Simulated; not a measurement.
# CdH₂O₂: a spread of methods and bases

Aim: run CdH₂O₂ under a spread of inputs, and see what each costs and gives.

Method: the settings change from run to run; program: unnamed code, Gaussian basis.

### Step 1. The molecule

The geometry comes from an earlier relaxation with PBE0-D4 in a triple-zeta def2 set; it is a stationary point. Cd takes a core potential in def2 sets; no spin-orbit term is included.

5 atoms, charge 0, spin multiplicity 1.

Atoms are counted from 1 here; the program's logs count them from 0.

Bond lengths: O1–Cd2 1.958 Å, O1–H4 0.960 Å, Cd2–O3 1.958 Å, O3–H5 0.960 Å. Angles: Cd2–O1–H4 112.4°, O1–Cd2–O3 174.8°, Cd2–O3–H5 112.4°.

### Step 2. BHLYP/def2-TZVP

This run has atoms shaken by 0.15 Å, a grid of angular degree 23, finite nuclei, high accuracy.

in.yaml

```yaml
crystal:
  periodic: [false, false, false]
  atoms:
    - {symbol: O, position_ang: [-1.754631, 0.242496, -0.406781]}
    - {symbol: Cd, position_ang: [0.324111, -0.050462, -0.238380]}
    - {symbol: O, position_ang: [1.713080, -0.305693, 0.133442]}
    - {symbol: H, position_ang: [-2.340825, -0.386812, -0.043274]}
    - {symbol: H, position_ang: [2.290987, 0.333338, 1.010917]}
basis:
  gaussian: {orbitals: def2-TZVP, final_grid: {core_spheres: 8, valence_spheres: 7, degree: 23}, nuclear_model: gaussian}
hamiltonian: {xc: {name: BHLYP}}
accuracy: high
```

Run with:

```sh
$ dft run in.yaml --threads 4 --pin off --events-out ev --progress --plain --max-ram 10444MiB
```

The program printed:

```text
Functional definition: BHLYP
  name "BHLYP"
  cite "Becke, J. Chem. Phys. 98, 1372 (1993) doi:10.1063/1.464304"
  cite "Becke, Phys. Rev. A 38, 3098 (1988) doi:10.1103/PhysRevA.38.3098"
  cite "Lee, Yang & Parr, Phys. Rev. B 37, 785 (1988) doi:10.1103/PhysRevB.37.785"
  parameter a = 0.5
  exchange = (1 - a)*b88_x + a*exact_x
  correlation = lyp_c
2018 factors; integrals over basis functions are off by at most 2.7e-8 eV
mean field evaluation 1: about -8671.1705 eV, gradient 7.7e1 eV
mean field evaluation 2: about -8656.6958 eV, gradient 1.2e2 eV
mean field evaluation 4: about -8680.7002 eV, gradient 7.0e0 eV
mean field evaluation 8: about -8681.2105 eV, gradient 4.5e-1 eV
mean field evaluation 16: about -8681.2111 eV, gradient 2.8e-4 eV
mean field -8681.21106393 eV, -319.0286222633 hartree, gradient 7.5e-8 eV, S^2 0.000000; 0 other end points of the search recorded, 0 dependent functions left out
reference -8681.21108724 eV, -319.0286231197 hartree; 19, 19 occupied and 95, 95 virtual orbitals, 2018 factors
Total energy: -8681.21108724 eV, -319.0286231197 hartree
```

Wall time 0.9 s (4 threads of AMD EPYC 9R45, shared host).

### Step 3. r2SCAN0/ANO-RCC-VTZP

Set apart from the defaults: relativity set to scalar.

in.yaml

```yaml
crystal:
  periodic: [false, false, false]
  atoms:
    - {symbol: O, position_ang: [-1.837212, 0.258631, -0.673117]}
    - {symbol: Cd, position_ang: [0.039854, 0.017761, -0.172395]}
    - {symbol: O, position_ang: [1.956725, -0.205345, 0.156160]}
    - {symbol: H, position_ang: [-2.416649, -0.364946, -0.229540]}
    - {symbol: H, position_ang: [2.257282, 0.293909, 0.918892]}
basis:
  gaussian: {orbitals: ANO-RCC-VTZP}
hamiltonian: {xc: {name: r2SCAN0}, pseudopotentials: {relativity: scalar}}
output: {forces: true}
```

Launched as before.

The program printed:

```text
Functional definition: r2SCAN0
  name "r2SCAN0"
  cite "Bursch, Neugebauer, Ehlert & Grimme, J. Chem. Phys. 156, 134105 (2022) doi:10.1063/5.0086040"
  cite "Furness, Kaplan, Ning, Perdew & Sun, J. Phys. Chem. Lett. 11, 8208 (2020) doi:10.1021/acs.jpclett.0c02405"
  cite "Furness, Kaplan, Ning, Perdew & Sun, J. Phys. Chem. Lett. 11, 9248 (2020) doi:10.1021/acs.jpclett.0c03077"
  parent r2scan
  parameter a = 0.25
  parameter k0 = 0.174
  parameter k1 = 0.065
  parameter a1 = 4.9479
  exchange = (1 - a)*r2scan_x(k0 = k0, k1 = k1, a1 = a1) + a*exact_x
  correlation = r2scan_c
1320 factors; their error is unknown
mean field evaluation 1: about -156335.0269 eV, gradient 8.2e1 eV
mean field evaluation 2: about -156287.9369 eV, gradient 1.7e2 eV
mean field evaluation 4: about -156346.4754 eV, gradient 3.5e0 eV
mean field evaluation 8: about -156346.6621 eV, gradient 2.7e-1 eV
mean field evaluation 16: about -156346.6622 eV, gradient 4.6e-5 eV
mean field -156346.66221426 eV, -5745.6338608002 hartree, gradient 4.6e-5 eV, S^2 0.000000; 0 other end points of the search recorded, 0 dependent functions left out
the calculation of the forces begins
reference -156346.66223114 eV, -5745.6338614204 hartree; 33, 33 occupied and 123, 123 virtual orbitals, 1320 factors
Total energy: -156346.66223114 eV, -5745.6338614204 hartree
Relativity: scalar
Atom 0 at    -1.837212     0.258631    -0.673117 Å, force    -0.055959    -0.244886     0.206344 eV/Å
Atom 1 at     0.039854     0.017761    -0.172395 Å, force     0.007254     0.003253    -0.031280 eV/Å
Atom 2 at     1.956725    -0.205345     0.156160 Å, force    -0.050350     0.197394     0.253087 eV/Å
Atom 3 at    -2.416649    -0.364946    -0.229540 Å, force     0.184395     0.220911    -0.162474 eV/Å
Atom 4 at     2.257282     0.293909     0.918892 Å, force    -0.085339    -0.176672    -0.265678 eV/Å
Dipole moment:    -0.089349    -0.039838     0.386475 e Å
```

Wall time 2.9 s (4 threads of AMD EPYC 9R45, shared host); peak memory 0.52 GiB.

Largest force 0.330 eV/Å, dipole 1.91 D.

### Step 4. B97/def2-SVPD

Options: multiplicity 3, relativity set to scalar.

in.yaml, as its differences from that of step 3:

```diff
@@ -9,4 +9,4 @@
 basis:
-  gaussian: {orbitals: ANO-RCC-VTZP}
-hamiltonian: {xc: {name: r2SCAN0}, pseudopotentials: {relativity: scalar}}
-output: {forces: true}
+  gaussian: {orbitals: def2-SVPD}
+magnetization: {spin_polarized: true, initial_magnetization: 2}
+hamiltonian: {xc: {name: B97}, pseudopotentials: {relativity: scalar}}
```

The command is unchanged.

The program printed:

```text
Functional definition: B97
  name "B97"
  cite "Becke, J. Chem. Phys. 107, 8554 (1997) doi:10.1063/1.475007"
  parameter cx = 0.1943
  parameter cx0 = 0.8094
  parameter cx1 = 0.5073
  parameter cx2 = 0.7481
  parameter css0 = 0.1737
  parameter css1 = 2.3487
  parameter css2 = -2.4868
  parameter cos0 = 0.9454
  parameter cos1 = 0.7471
  parameter cos2 = -4.5961
  exchange = spin_sum(e_x_unif_s*poly(b97_u_x, cx0, cx1, cx2)) + cx*exact_x
  correlation = spin_sum(e_c_pw_same_spin*poly(b97_u_same, css0, css1, css2))
      + integral(e_c_pw_opposite_spin*poly(b97_u_opposite, cos0, cos1, cos2))
839 factors; their error is unknown
mean field evaluation 1: about -8670.1240 eV, gradient 6.0e1 eV
mean field evaluation 2: about -8586.5854 eV, gradient 1.4e2 eV
mean field evaluation 4: about -8683.9271 eV, gradient 7.8e0 eV
mean field evaluation 8: about -8684.5314 eV, gradient 2.6e0 eV
mean field evaluation 16: about -8684.9754 eV, gradient 9.6e-4 eV
mean field evaluation 32: about -8684.4601 eV, gradient 4.2e0 eV
mean field -8684.97541093 eV, -319.1669594638 hartree, gradient 1.9e-5 eV, S^2 2.014826; 6 other end points of the search recorded, 0 dependent functions left out
reference -8684.97545502 eV, -319.1669610841 hartree; 20, 18 occupied and 76, 78 virtual orbitals, 839 factors
Total energy: -8684.97545502 eV, -319.1669610841 hartree
Relativity: scalar
```

Wall time 2.6 s (4 threads of AMD EPYC 9R45, shared host).

⟨S²⟩ 2.015.

### Step 5. PBE/x2c-TZVPPall

This run has charge +1, multiplicity 2, atoms shaken by 0.15 Å.

in.yaml

```yaml
crystal:
  periodic: [false, false, false]
  atoms:
    - {symbol: O, position_ang: [-1.647863, 0.279338, -0.913162]}
    - {symbol: Cd, position_ang: [0.215376, 0.013671, -0.044753]}
    - {symbol: O, position_ang: [2.055453, 0.147594, 0.236737]}
    - {symbol: H, position_ang: [-2.187938, -0.484458, -0.249188]}
    - {symbol: H, position_ang: [2.524051, 0.304972, 0.742984]}
basis:
  gaussian: {orbitals: x2c-TZVPPall}
total_charge: 1
magnetization: {spin_polarized: true, initial_magnetization: 1}
hamiltonian: {xc: {name: PBE}}
output: {forces: true}
```

The command is unchanged.

The program printed:

```text
Functional definition: PBE
  name "PBE"
  cite "Perdew, Burke & Ernzerhof, Phys. Rev. Lett. 77, 3865 (1996) doi:10.1103/PhysRevLett.77.3865"
  parent pbe
  parameter kappa = 0.804
  parameter beta = 0.06672455060314922
  exchange = pbe_x(kappa = kappa, mu = beta*pi^2/3)
  correlation = pbe_c(beta = beta)
1023 factors; their error is unknown
mean field evaluation 1: about -156273.5766 eV, gradient 1.2e2 eV
mean field evaluation 2: about -155975.8235 eV, gradient 2.4e2 eV
mean field evaluation 4: about -156210.0204 eV, gradient 1.4e2 eV
mean field evaluation 8: about -156323.6365 eV, gradient 1.1e1 eV
mean field evaluation 16: about -156324.2576 eV, gradient 1.4e-1 eV
mean field evaluation 32: about -156324.2521 eV, gradient 1.5e-3 eV
mean field -156324.25209520 eV, -5744.8103041147 hartree, gradient 1.5e-5 eV, S^2 0.755122; 5 other end points of the search recorded, 0 dependent functions left out
the calculation of the forces begins
reference -156324.25213284 eV, -5744.8103054981 hartree; 33, 32 occupied and 136, 137 virtual orbitals, 1023 factors
Total energy: -156324.25213284 eV, -5744.8103054981 hartree
Relativity: scalar
Atom 0 at    -1.647863     0.279338    -0.913162 Å, force    -1.218493    -3.350427     3.077348 eV/Å
Atom 1 at     0.215376     0.013671    -0.044753 Å, force    -2.160510     0.313172    -0.899497 eV/Å
Atom 2 at     2.055453     0.147594     0.236737 Å, force   -21.285256    -7.488227   -25.268836 eV/Å
Atom 3 at    -2.187938    -0.484458    -0.249188 Å, force     1.334443     2.930116    -2.566299 eV/Å
Atom 4 at     2.524051     0.304972     0.742984 Å, force    23.329815     7.595365    25.657284 eV/Å
Dipole moment:    -0.266597    -0.241079     0.376871 e Å
```

Run time: 2.6 s. Hardware: 4 threads of AMD EPYC 9R45, shared host.

Largest force 35.500 eV/Å, ⟨S²⟩ 0.755.

### Step 6. PBE-QIDH/def2-TZVPD

Set apart from the defaults: multiplicity 3, the search for lower states set to light.

in.yaml

```yaml
crystal:
  periodic: [false, false, false]
  atoms:
    - {symbol: O, position_ang: [-1.837212, 0.258631, -0.673117]}
    - {symbol: Cd, position_ang: [0.039854, 0.017761, -0.172395]}
    - {symbol: O, position_ang: [1.956725, -0.205345, 0.156160]}
    - {symbol: H, position_ang: [-2.416649, -0.364946, -0.229540]}
    - {symbol: H, position_ang: [2.257282, 0.293909, 0.918892]}
basis:
  gaussian: {orbitals: def2-TZVPD}
magnetization: {spin_polarized: true, initial_magnetization: 2}
hamiltonian: {xc: {name: PBE-QIDH}}
scf: {lower_state_search: light}
```

The command is unchanged.

The program printed:

```text
Functional definition: PBE-QIDH
  name "PBE-QIDH"
  cite "Brémond, Sancho-García, Pérez-Jiménez & Adamo, J. Chem. Phys. 141, 031101 (2014) doi:10.1063/1.4890314"
  cite "Perdew, Burke & Ernzerhof, Phys. Rev. Lett. 77, 3865 (1996) doi:10.1103/PhysRevLett.77.3865"
  parameter a = 3^(-1/3)
  parameter c = 1/3
  exchange = (1 - a)*pbe_x + a*exact_x
  correlation = (1 - c)*pbe_c + c*(mp2_os + mp2_ss)
1028 factors; integrals over basis functions are off by at most 9.7e-4 eV
mean field evaluation 1: about -8665.5330 eV, gradient 3.4e1 eV
mean field evaluation 2: about -8665.7158 eV, gradient 3.4e1 eV
mean field evaluation 4: about -8669.7900 eV, gradient 2.0e0 eV
mean field evaluation 8: about -8669.8547 eV, gradient 1.2e0 eV
mean field evaluation 16: about -8670.8259 eV, gradient 5.7e-1 eV
mean field evaluation 32: about -8670.6854 eV, gradient 9.6e-1 eV
mean field -8670.84738279 eV, -318.6477640062 hartree, gradient 1.5e-6 eV, S^2 2.010153; 2 other end points of the search recorded, 0 dependent functions left out
2 core orbitals not correlated: weight in the atoms' cores, before any rotation towards them, 1.000 or more for the frozen orbitals, at most 0.000 for the correlated occupied ones
reference -8670.84739784 eV, -318.6477645592 hartree; 18, 16 occupied and 118, 120 virtual orbitals, 1028 factors
second order -28.86453511 eV of doubles, -0.00000000 eV of singles
Total energy: -8680.46890954 eV, -319.0013485925 hartree
```

Wall time 2.5 s (4 threads of AMD EPYC 9R45, shared host).

⟨S²⟩ 2.010.

### Step 7. MP2/ANO-RCC-VTZP

in.yaml, as its differences from that of step 6:

```diff
@@ -9,5 +9,5 @@
 basis:
-  gaussian: {orbitals: def2-TZVPD}
-magnetization: {spin_polarized: true, initial_magnetization: 2}
-hamiltonian: {xc: {name: PBE-QIDH}}
-scf: {lower_state_search: light}
+  gaussian: {orbitals: ANO-RCC-VTZP}
+hamiltonian: {xc: {name: HF}}
+correlation: {method: mp2}
+output: {forces: true}
```

Same command.

The program printed:

```text
Functional definition: HF
  name "HF"
  cite "Fock, Z. Phys. 61, 126 (1930) doi:10.1007/BF01340294"
  parent pbe
  exchange = exact_x
  correlation = 0
1121 factors; integrals over basis functions are off by at most 6.7e-4 eV
mean field evaluation 1: about -156250.9192 eV, gradient 5.6e1 eV
mean field evaluation 2: about -156251.1411 eV, gradient 5.6e1 eV
mean field evaluation 4: about -156256.4954 eV, gradient 3.0e0 eV
mean field evaluation 8: about -156256.5346 eV, gradient 4.2e-1 eV
mean field -156256.53498106 eV, -5742.3217460705 hartree, gradient 3.3e-6 eV, S^2 0.000000; 0 other end points of the search recorded, 0 dependent functions left out
16 core orbitals not correlated: weight in the atoms' cores, before any rotation towards them, 1.000 or more for the frozen orbitals, at most 0.000 for the correlated occupied ones
reference -156256.53498106 eV, -5742.3217460705 hartree; 17, 17 occupied and 123, 123 virtual orbitals, 1121 factors
second order -30.29391802 eV of doubles, -0.00000000 eV of singles
the calculation of the forces begins
mean field evaluation 16: about -156256.2020 eV, gradient 1.7e0 eV
Total energy: -156286.82889908 eV, -5743.4350270236 hartree
Relativity: scalar
Atom 0 at    -1.837212     0.258631    -0.673117 Å, force     0.477198     0.112568    -0.028334 eV/Å
Atom 1 at     0.039854     0.017761    -0.172395 Å, force    -0.006081    -0.002687     0.026397 eV/Å
Atom 2 at     1.956725    -0.205345     0.156160 Å, force    -0.411966    -0.083592    -0.254245 eV/Å
Atom 3 at    -2.416649    -0.364946    -0.229540 Å, force    -0.052695    -0.140152     0.109592 eV/Å
Atom 4 at     2.257282     0.293909     0.918892 Å, force    -0.006455     0.113864     0.146590 eV/Å
Dipole moment:    -0.084873    -0.037842     0.367109 e Å
```

Wall time 5 s (4 threads of AMD EPYC 9R45, shared host); peak memory 0.53 GiB.

Largest force 0.491 eV/Å, dipole 1.82 D.

### Step 8. rPW86-PBE/def2-TZVPP

Options: atoms shaken by 0.08 Å, a point charge of -1.00 e beside it, D3(BJ) dispersion.

in.yaml

```yaml
crystal:
  periodic: [false, false, false]
  atoms:
    - {symbol: O, position_ang: [-1.786138, 0.236785, -0.736619]}
    - {symbol: Cd, position_ang: [0.107676, -0.082875, -0.283630]}
    - {symbol: O, position_ang: [1.840379, -0.510745, 0.217880]}
    - {symbol: H, position_ang: [-2.257524, -0.280217, -0.378331]}
    - {symbol: H, position_ang: [2.362702, 0.358517, 1.001906]}
basis:
  gaussian: {orbitals: def2-TZVPP, point_charges: [{charge: -1.00, position_ang: [5.094, 0.544, 0.824]}]}
hamiltonian: {xc: {name: rPW86-PBE}, dispersion: d3bj}
output: {forces: true}
```

The command is unchanged.

The program printed:

```text
Functional definition: rPW86-PBE
  name "rPW86-PBE"
  cite "Murray, Lee & Langreth, J. Chem. Theory Comput. 5, 2754 (2009) doi:10.1021/ct900365q"
  cite "Perdew, Burke & Ernzerhof, Phys. Rev. Lett. 77, 3865 (1996) doi:10.1103/PhysRevLett.77.3865"
  parent pbe
  exchange = rpw86_x
  correlation = pbe_c
802 factors; their error is unknown
mean field evaluation 1: about -8684.5233 eV, gradient 1.1e2 eV
mean field evaluation 2: about -8480.8360 eV, gradient 2.5e2 eV
mean field evaluation 4: about -8694.2890 eV, gradient 7.5e1 eV
mean field evaluation 8: about -8704.2340 eV, gradient 3.1e-1 eV
mean field evaluation 16: about -8704.2281 eV, gradient 4.5e-3 eV
mean field -8704.22813771 eV, -319.8744841231 hartree, gradient 4.6e-5 eV, S^2 0.000000; 0 other end points of the search recorded, 0 dependent functions left out
the calculation of the forces begins
reference -8704.22823651 eV, -319.8744877541 hartree; 19, 19 occupied and 127, 127 virtual orbitals, 802 factors
Total energy: -8704.29297801 eV, -319.8768669601 hartree
Atom 0 at    -1.786138     0.236785    -0.736619 Å, force    10.031339    11.601182    -8.246412 eV/Å
Atom 1 at     0.107676    -0.082875    -0.283630 Å, force    -2.110613     0.646333    -0.260021 eV/Å
Atom 2 at     1.840379    -0.510745     0.217880 Å, force     4.623076     2.810410     3.911845 eV/Å
Atom 3 at    -2.257524    -0.280217    -0.378331 Å, force   -10.560975   -11.499820     7.975446 eV/Å
Atom 4 at     2.362702     0.358517     1.001906 Å, force    -1.676378    -3.670043    -3.517166 eV/Å
Dipole moment:     0.493900     0.080896     0.409060 e Å
```

It took 1 s on 4 threads of AMD EPYC 9R45, shared host.

Largest force 17.532 eV/Å, dipole 3.10 D.

### Step 9. SVWN5/ANO-RCC-VTZP

in.yaml

```yaml
crystal:
  periodic: [false, false, false]
  atoms:
    - {symbol: O, position_ang: [-1.837212, 0.258631, -0.673117]}
    - {symbol: Cd, position_ang: [0.039854, 0.017761, -0.172395]}
    - {symbol: O, position_ang: [1.956725, -0.205345, 0.156160]}
    - {symbol: H, position_ang: [-2.416649, -0.364946, -0.229540]}
    - {symbol: H, position_ang: [2.257282, 0.293909, 0.918892]}
basis:
  gaussian: {orbitals: ANO-RCC-VTZP}
hamiltonian: {xc: {name: SVWN5}}
output: {forces: true}
```

Same command.

The program printed:

```text
Functional definition: SVWN5
  name "SVWN5"
  cite "Dirac, Proc. Camb. Phil. Soc. 26, 376 (1930) doi:10.1017/S0305004100016108"
  cite "Slater, Phys. Rev. 81, 385 (1951) doi:10.1103/PhysRev.81.385"
  cite "Vosko, Wilk & Nusair, Can. J. Phys. 58, 1200 (1980) doi:10.1139/p80-159"
  exchange = slater_x
  correlation = vwn5_c
1143 factors; their error is unknown
mean field evaluation 1: about -156149.2825 eV, gradient 1.0e2 eV
mean field evaluation 2: about -155979.4923 eV, gradient 2.5e2 eV
mean field evaluation 4: about -156166.6030 eV, gradient 5.9e0 eV
mean field evaluation 8: about -156166.6774 eV, gradient 2.2e-1 eV
mean field evaluation 16: about -156166.6418 eV, gradient 2.5e-4 eV
mean field -156166.64178253 eV, -5739.0182319564 hartree, gradient 5.9e-5 eV, S^2 0.000000; 0 other end points of the search recorded, 0 dependent functions left out
the calculation of the forces begins
reference -156166.64184397 eV, -5739.0182342143 hartree; 33, 33 occupied and 123, 123 virtual orbitals, 1143 factors
Total energy: -156166.64184397 eV, -5739.0182342143 hartree
Relativity: scalar
Atom 0 at    -1.837212     0.258631    -0.673117 Å, force     0.883600     0.403056    -0.221606 eV/Å
Atom 1 at     0.039854     0.017761    -0.172395 Å, force    -0.009153    -0.004056     0.039692 eV/Å
Atom 2 at     1.956725    -0.205345     0.156160 Å, force    -0.680553    -0.312646    -0.657109 eV/Å
Atom 3 at    -2.416649    -0.364946    -0.229540 Å, force    -0.323247    -0.443192     0.325904 eV/Å
Atom 4 at     2.257282     0.293909     0.918892 Å, force     0.129354     0.356837     0.513119 eV/Å
Dipole moment:    -0.086549    -0.038588     0.374360 e Å
```

Wall time 1.1 s (4 threads of AMD EPYC 9R45, shared host).

Largest force 0.996 eV/Å, dipole 1.85 D.

### Step 10. revPBE0/def2-TZVP

This run has density fitting with def2-universal-jkfit, high accuracy.

in.yaml, as its differences from that of step 9:

```diff
@@ -9,4 +9,4 @@
 basis:
-  gaussian: {orbitals: ANO-RCC-VTZP}
-hamiltonian: {xc: {name: SVWN5}}
-output: {forces: true}
+  gaussian: {orbitals: def2-TZVP, fitting: {mean_field: def2-universal-jkfit}}
+hamiltonian: {xc: {name: revPBE0}}
+accuracy: high
```

Same command.

The program printed:

```text
Functional definition: revPBE0
  name "revPBE0"
  cite "Zhang & Yang, Phys. Rev. Lett. 80, 890 (1998) doi:10.1103/PhysRevLett.80.890"
  cite "Adamo & Barone, J. Chem. Phys. 110, 6158 (1999) doi:10.1063/1.478522"
  cite "Perdew, Burke & Ernzerhof, Phys. Rev. Lett. 77, 3865 (1996) doi:10.1103/PhysRevLett.77.3865"
  parameter a = 0.25
  parameter kappa = 1.245
  parameter beta = 0.06672455060314922
  exchange = (1 - a)*pbe_x(kappa = kappa, mu = beta*pi^2/3) + a*exact_x
  correlation = pbe_c(beta = beta)
445 factors; integrals over basis functions are off by at most 8.8e-1 eV
mean field evaluation 1: about -8680.3518 eV, gradient 8.3e1 eV
mean field evaluation 2: about -8622.0343 eV, gradient 1.8e2 eV
mean field evaluation 4: about -8692.2805 eV, gradient 2.0e0 eV
mean field evaluation 8: about -8692.2884 eV, gradient 7.8e-2 eV
mean field evaluation 16: about -8692.2884 eV, gradient 4.4e-7 eV
mean field -8692.28844911 eV, -319.4357086599 hartree, gradient 1.3e-8 eV, S^2 0.000000; 0 other end points of the search recorded, 0 dependent functions left out
reference -8692.28845258 eV, -319.4357087875 hartree; 19, 19 occupied and 95, 95 virtual orbitals, 445 factors
Total energy: -8692.28845258 eV, -319.4357087875 hartree
```

Run time: 0.65 s. Hardware: 4 threads of AMD EPYC 9R45, shared host.

### Step 11. The runs in one table

| level | charge | multiplicity | geometry | functions | energy (eV) | time |
| --- | --- | --- | --- | --- | --- | --- |
| BHLYP/def2-TZVP | 0 | 1 | shaken | 114 | -8681.211 | 0.9 s |
| r2SCAN0/ANO-RCC-VTZP | 0 | 1 | relaxed | 156 | -156346.662 | 2.9 s |
| B97/def2-SVPD | 0 | 3 | relaxed | 96 | -8684.975 | 2.6 s |
| PBE/x2c-TZVPPall | 1 | 2 | shaken | 169 | -156324.252 | 2.6 s |
| PBE-QIDH/def2-TZVPD | 0 | 3 | relaxed | 138 | -8680.469 | 2.5 s |
| MP2/ANO-RCC-VTZP | 0 | 1 | relaxed | 156 | -156286.829 | 5 s |
| rPW86-PBE/def2-TZVPP | 0 | 1 | shaken, point charge | 146 | -8704.293 | 1 s |
| SVWN5/ANO-RCC-VTZP | 0 | 1 | relaxed | 156 | -156166.642 | 1.1 s |
| revPBE0/def2-TZVP | 0 | 1 | relaxed | 114 | -8692.288 | 0.65 s |

### Step 12. What came out

| quantity | value |
| --- | --- |
| runs | 9 |
| quickest | revPBE0/def2-TZVP, 0.65 s |
| slowest | MP2/ANO-RCC-VTZP, 5 s |
| spread of total energies, same state and geometry | 147654.4 eV |
| dipole, same state and geometry | 1.82 to 1.91 D |

In words: MP2/ANO-RCC-VTZP took 8 times as long as revPBE0/def2-TZVP. The jobs differ in tasks and options as well as level. The totals spread over 147654 eV; they can't be compared across methods or bases. Some of these runs are scalar-relativistic and others not, which shifts the totals of all-electron atoms past neon by eV; core potentials, where a basis has them, take the core out of the total altogether. At the PBE0-D4/def2-TZVP geometry and in the same state, runs without warnings or point charges leave forces up to 1.00 eV/Å (SVWN5/ANO-RCC-VTZP). At that geometry and state the dipole changes by 5 % between the lowest and highest value.
